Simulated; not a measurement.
Something may be wrong with this calculation of LiRh.

Contents of input.yaml:

```yaml
crystal:
  lattice:
    - [2.8571040599, 0.0, 0.0]
    - [-1.42855203, 2.4743246971, 0.0]
    - [0.0, 0.0, 4.6606933155]
  atoms:
    - { symbol: Rh, position: [0.6666666667, 0.3333333333, 0.0] }
    - { symbol: Li, position: [0.0, 0.0, 0.5] }
kpoints:
  mp_grid: { grid: [8, 8, 4] }
scf:
  occupations: { method: fermi_dirac, width: 0.1 }
  max_iter: 2.5
hamiltonian:
  xc: pbe
  pseudopotentials: { kind: all_electron, lapw: { basis_error: 0.0005 } }
  hubbard:
    sites: [{ species: Rh, l: d, u_eff: 6.2 }]
    double_counting: fll
    projectors: atomic
magnetization:
  noncollinear: true
  spin_orbit: true
output:
  eigenvalues: true
  optics:
    e_range: [0, 14]
    de: 0.1
    sigma: 0.2
    nscf_kmesh: { grid: [12, 12, 6] }
```

Potentials or basis: all-electron LAPW, relativistic spinors.

Launch:

```bash
$ dft run input.yaml --threads 1 --pin off --max-ram 2560MiB --backend cpu --events-out ev --progress --plain --runs-dir out
```

Output:

```text
Error: YAML parse error: error: line 13 column 13: invalid u64
  --> <input>:13:13
   |
11 | scf:
12 |   occupations: { method: fermi_dirac, width: 0.1 }
13 |   max_iter: 2.5
   |             ^ invalid u64
14 | hamiltonian:
15 |   xc: pbe
   |
```

Question: How did it end, and where is the flaw?

Answer: The input was rejected before any iteration. The input holds a flaw that was put in on purpose: a value of the wrong type.

Cost: the run behind this (2 atoms in its input) lasted 0.02 s of wall time on one thread of Arm Neoverse V1. The host was shared, so the time is rough. The program was a development build.
